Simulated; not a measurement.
# Cl₂GeHS radical: inputs that go wrong

3 inputs were typed for Cl₂GeHS radical. Each is run as it stands; the log then has to tell whether the result can be used.

Program: an electronic-structure code, Gaussian basis. Level of theory: the settings change from run to run. These are calculated values, not measurements.

### 1 The relaxed structure

An earlier PBE0-D4 in a triple-zeta def2 set relaxation fixed the geometry.

5 atoms, charge 0, spin multiplicity 2.

Atoms are counted from 1 here; the program's logs count them from 0.

Bond lengths: S1–Ge2 2.226 Å, S1–H5 1.345 Å, Ge2–Cl3 2.155 Å, Ge2–Cl4 2.165 Å. Angles: Ge2–S1–H5 92.0°, S1–Ge2–Cl3 105.6°, S1–Ge2–Cl4 110.5°, Cl3–Ge2–Cl4 108.7°.

As a file:

```xyz
5

S     0.1536    1.6171   -0.1945
Ge   -0.0181   -0.4490    0.6149
Cl    2.0058   -1.1123    0.9403
Cl   -0.9526   -1.7578   -0.8348
H    -1.1389    1.6284   -0.5673
```

### 2 Input 1

The input, in.yaml:

```yaml
crystal:
  periodic: [false, false, false]
  atoms:
    - {symbol: S, position_ang: [0.153602, 1.617094, -0.194546]}
    - {symbol: Ge, position_ang: [-0.018054, -0.448973, 0.614919]}
    - {symbol: Cl, position_ang: [2.005822, -1.112325, 0.940328]}
    - {symbol: Cl, position_ang: [-0.952628, -1.757842, -0.834837]}
    - {symbol: H, position_ang: [-1.138941, 1.628445, -0.567264]}
basis:
  gaussian: {orbitals: def2-TZVPD, fitting: {mean_field: def2-universal-jkfit}}
magnetization: {spin_polarized: true, initial_magnetization: 9}
hamiltonian: {xc: {name: PBE}}
```

The run is started by

```console
> dft run in.yaml --threads 4 --pin off --events-out ev --progress --plain --max-ram 10444MiB
```

Log:

```text
Functional definition: PBE
  name "PBE"
  cite "Perdew, Burke & Ernzerhof, Phys. Rev. Lett. 77, 3865 (1996) doi:10.1103/PhysRevLett.77.3865"
  parent pbe
  parameter kappa = 0.804
  parameter beta = 0.06672455060314922
  exchange = pbe_x(kappa = kappa, mu = beta*pi^2/3)
  correlation = pbe_c(beta = beta)
668 factors; integrals over basis functions are off by at most 5.6e-1 eV
mean field evaluation 1: about -92360.5647 eV, gradient 3.2e1 eV
mean field evaluation 2: about -92228.6631 eV, gradient 1.1e2 eV
mean field evaluation 4: about -92362.3817 eV, gradient 2.8e1 eV
mean field evaluation 8: about -92369.2222 eV, gradient 4.7e0 eV
mean field evaluation 16: about -92369.3942 eV, gradient 1.2e-2 eV
mean field evaluation 32: about -92368.1318 eV, gradient 9.5e0 eV
mean field evaluation 64: about -92369.3416 eV, gradient 2.1e0 eV
mean field evaluation 96: about -92367.9199 eV, gradient 2.4e0 eV
mean field -92369.39421351 eV, -3394.5126271223 hartree, gradient 3.7e-6 eV, S^2 24.756083; 10 other end points of the search recorded, 0 dependent functions left out
reference -92369.39426561 eV, -3394.5126290368 hartree; 46, 37 occupied and 155, 164 virtual orbitals, 668 factors
Total energy: -92369.39426561 eV, -3394.5126290368 hartree
```

Run time: 24 s. Hardware: 4 threads of Arm Neoverse V1, shared host; peak memory 0.46 GiB.

Diagnosis: The run converged, but a converged run isn't a right one. The spin is set far too high for this molecule. It asks for 9 unpaired electrons; the ground state has 1. Its energy belongs to an excited spin state, not the ground state. Fix: set initial_magnetization back to that of the ground state.

### 3 Input 2

The input, in.yaml:

```yaml
crystal:
  periodic: [false, false, false]
  atoms:
    - {symbol: S, position_ang: [0.337923, 3.557608, -0.428001]}
    - {symbol: Ge, position_ang: [-0.039719, -0.987741, 1.352822]}
    - {symbol: Cl, position_ang: [4.412807, -2.447114, 2.068721]}
    - {symbol: Cl, position_ang: [-2.095782, -3.867252, -1.836642]}
    - {symbol: H, position_ang: [-2.505669, 3.582579, -1.247980]}
basis:
  gaussian: {orbitals: cc-pVDZ}
total_charge: 1
hamiltonian: {xc: {name: SVWN5}}
accuracy: high
output: {forces: true}
```

Launched as before.

Log:

```text
Functional definition: SVWN5
  name "SVWN5"
  cite "Dirac, Proc. Camb. Phil. Soc. 26, 376 (1930) doi:10.1017/S0305004100016108"
  cite "Slater, Phys. Rev. 81, 385 (1951) doi:10.1103/PhysRev.81.385"
  cite "Vosko, Wilk & Nusair, Can. J. Phys. 58, 1200 (1980) doi:10.1139/p80-159"
  exchange = slater_x
  correlation = vwn5_c
1564 factors; integrals over basis functions are off by at most 4.4e-9 eV
mean field evaluation 1: about -92167.2371 eV, gradient 5.4e1 eV
mean field evaluation 2: about -91710.4394 eV, gradient 1.6e2 eV
mean field evaluation 4: about -91980.2754 eV, gradient 1.2e2 eV
mean field evaluation 8: about -92187.4586 eV, gradient 9.5e0 eV
mean field evaluation 16: about -92189.6139 eV, gradient 2.0e-1 eV
mean field evaluation 32: about -92189.6176 eV, gradient 1.6e-8 eV
mean field evaluation 64: about -92189.5984 eV, gradient 1.3e0 eV
mean field evaluation 96: about -92189.5973 eV, gradient 1.2e0 eV
mean field evaluation 128: about -92181.9779 eV, gradient 2.3e1 eV
mean field evaluation 160: about -92188.2774 eV, gradient 1.2e1 eV
mean field evaluation 192: about -92189.6170 eV, gradient 4.5e-4 eV
mean field evaluation 224: about -92189.6168 eV, gradient 6.9e-2 eV
mean field evaluation 256: about -92189.6182 eV, gradient 1.8e-4 eV
mean field evaluation 288: about -92189.6161 eV, gradient 5.1e-2 eV
mean field evaluation 320: about -92189.6112 eV, gradient 3.7e-1 eV
mean field evaluation 352: about -92189.6165 eV, gradient 1.9e-1 eV
mean field evaluation 384: about -92188.6859 eV, gradient 7.7e0 eV
mean field evaluation 416: about -92189.4618 eV, gradient 1.6e0 eV
mean field evaluation 448: about -92189.6045 eV, gradient 1.4e-1 eV
mean field evaluation 480: about -92189.6107 eV, gradient 9.3e-2 eV
mean field evaluation 512: about -92155.7084 eV, gradient 5.9e1 eV
mean field evaluation 544: about -92189.6182 eV, gradient 3.0e-2 eV
mean field evaluation 576: about -92189.1332 eV, gradient 8.4e0 eV
mean field evaluation 608: about -92180.3282 eV, gradient 2.7e1 eV
mean field evaluation 640: about -92189.4773 eV, gradient 5.2e-1 eV
mean field evaluation 672: about -92189.4757 eV, gradient 3.1e0 eV
mean field evaluation 704: about -92189.6183 eV, gradient 1.2e-1 eV
mean field -92189.61868331 eV, -3387.9059982439 hartree, gradient 2.7e-8 eV, S^2 0.000000; 30 other end points of the search recorded, 0 dependent functions left out
the calculation of the forces begins
reference -92189.61868780 eV, -3387.9059984088 hartree; 41, 41 occupied and 45, 45 virtual orbitals, 1564 factors
Total energy: -92189.61868780 eV, -3387.9059984088 hartree
Atom 0 at     0.337923     3.557608    -0.428001 Å, force    -1.527892    -0.260205    -0.330817 eV/Å
Atom 1 at    -0.039719    -0.987741     1.352822 Å, force     0.219250    -0.080079    -0.255777 eV/Å
Atom 2 at     4.412807    -2.447114     2.068721 Å, force    -0.328589     0.110238    -0.055119 eV/Å
Atom 3 at    -2.095782    -3.867252    -1.836642 Å, force     0.148381     0.211511     0.226865 eV/Å
Atom 4 at    -2.505669     3.582579    -1.247980 Å, force     1.488851     0.018535     0.414848 eV/Å
Dipole moment:    -1.025951     1.436926     0.361692 e Å
```

Run time: 26 s. Hardware: 4 threads of Arm Neoverse V1, shared host.

Diagnosis: The run converged, but a converged run isn't a right one. The geometry is stretched to more than twice its size. The shortest distance is 2.96 Å (S1–H5), against 1.35 Å in the relaxed molecule. It also asks for charge 1 and multiplicity 1, another species or state than the molecule above. Its energy is no property of the relaxed molecule. Cure: use the relaxed coordinates, and set charge and spin to those of the species named.

### 4 Input 3

The input, in.yaml:

```yaml
crystal:
  periodic: [false, false, false]
  atoms:
    - {symbol: S, position_ang: [0.153602, 1.617094, -0.194546]}
    - {symbol: Ge, position_ang: [-0.018054, -0.448973, 0.614919]}
    - {symbol: Cl, position_ang: [2.005822, -1.112325, 0.940328]}
    - {symbol: Cl, position_ang: [-0.952628, -1.757842, -0.834837]}
    - {symbol: H, position_ang: [-1.138941, 1.628445, -0.567264]}
basis:
  gaussian: {orbitals: def2-SVPD}
total_charge: -1
hamiltonian: {xc: {name: HF}}
correlation: {method: mp2, frozen_orbitals: {S: 9}}
```

The command is unchanged.

Log:

```text
Functional definition: HF
  name "HF"
  cite "Fock, Z. Phys. 61, 126 (1930) doi:10.1007/BF01340294"
  parent pbe
  exchange = exact_x
  correlation = 0
Error: "frozen_orbitals" has no count for Ge
```

Wall time 0.05 s (4 threads of Arm Neoverse V1, shared host).

What is wrong: The program refused the input. Frozen orbitals are typed for one element alone, and the program wants a count for each. It also asks for charge -1 and multiplicity 1, another species or state than the molecule above. Cure: leave frozen_orbitals out, or give every element a count that its core really has, and set charge and spin to those of the species named.

### 5 Summary

| input | level | ended | cause | time |
| --- | --- | --- | --- | --- |
| 1 | PBE/def2-TZVPD | converged | the spin is set far too high for this molecule | 24 s |
| 2 | SVWN5/cc-pVDZ | converged | the geometry is stretched to more than twice its size | 26 s |
| 3 | MP2/def2-SVPD | refused | frozen orbitals are typed for one element alone, and the program wants a count for each | 0.05 s |

2 converged, 1 refused. A refusal costs next to no computing time. The dangerous case is the input that converges on a wrong geometry, charge, spin, basis or grid: often only a look at the input shows it.
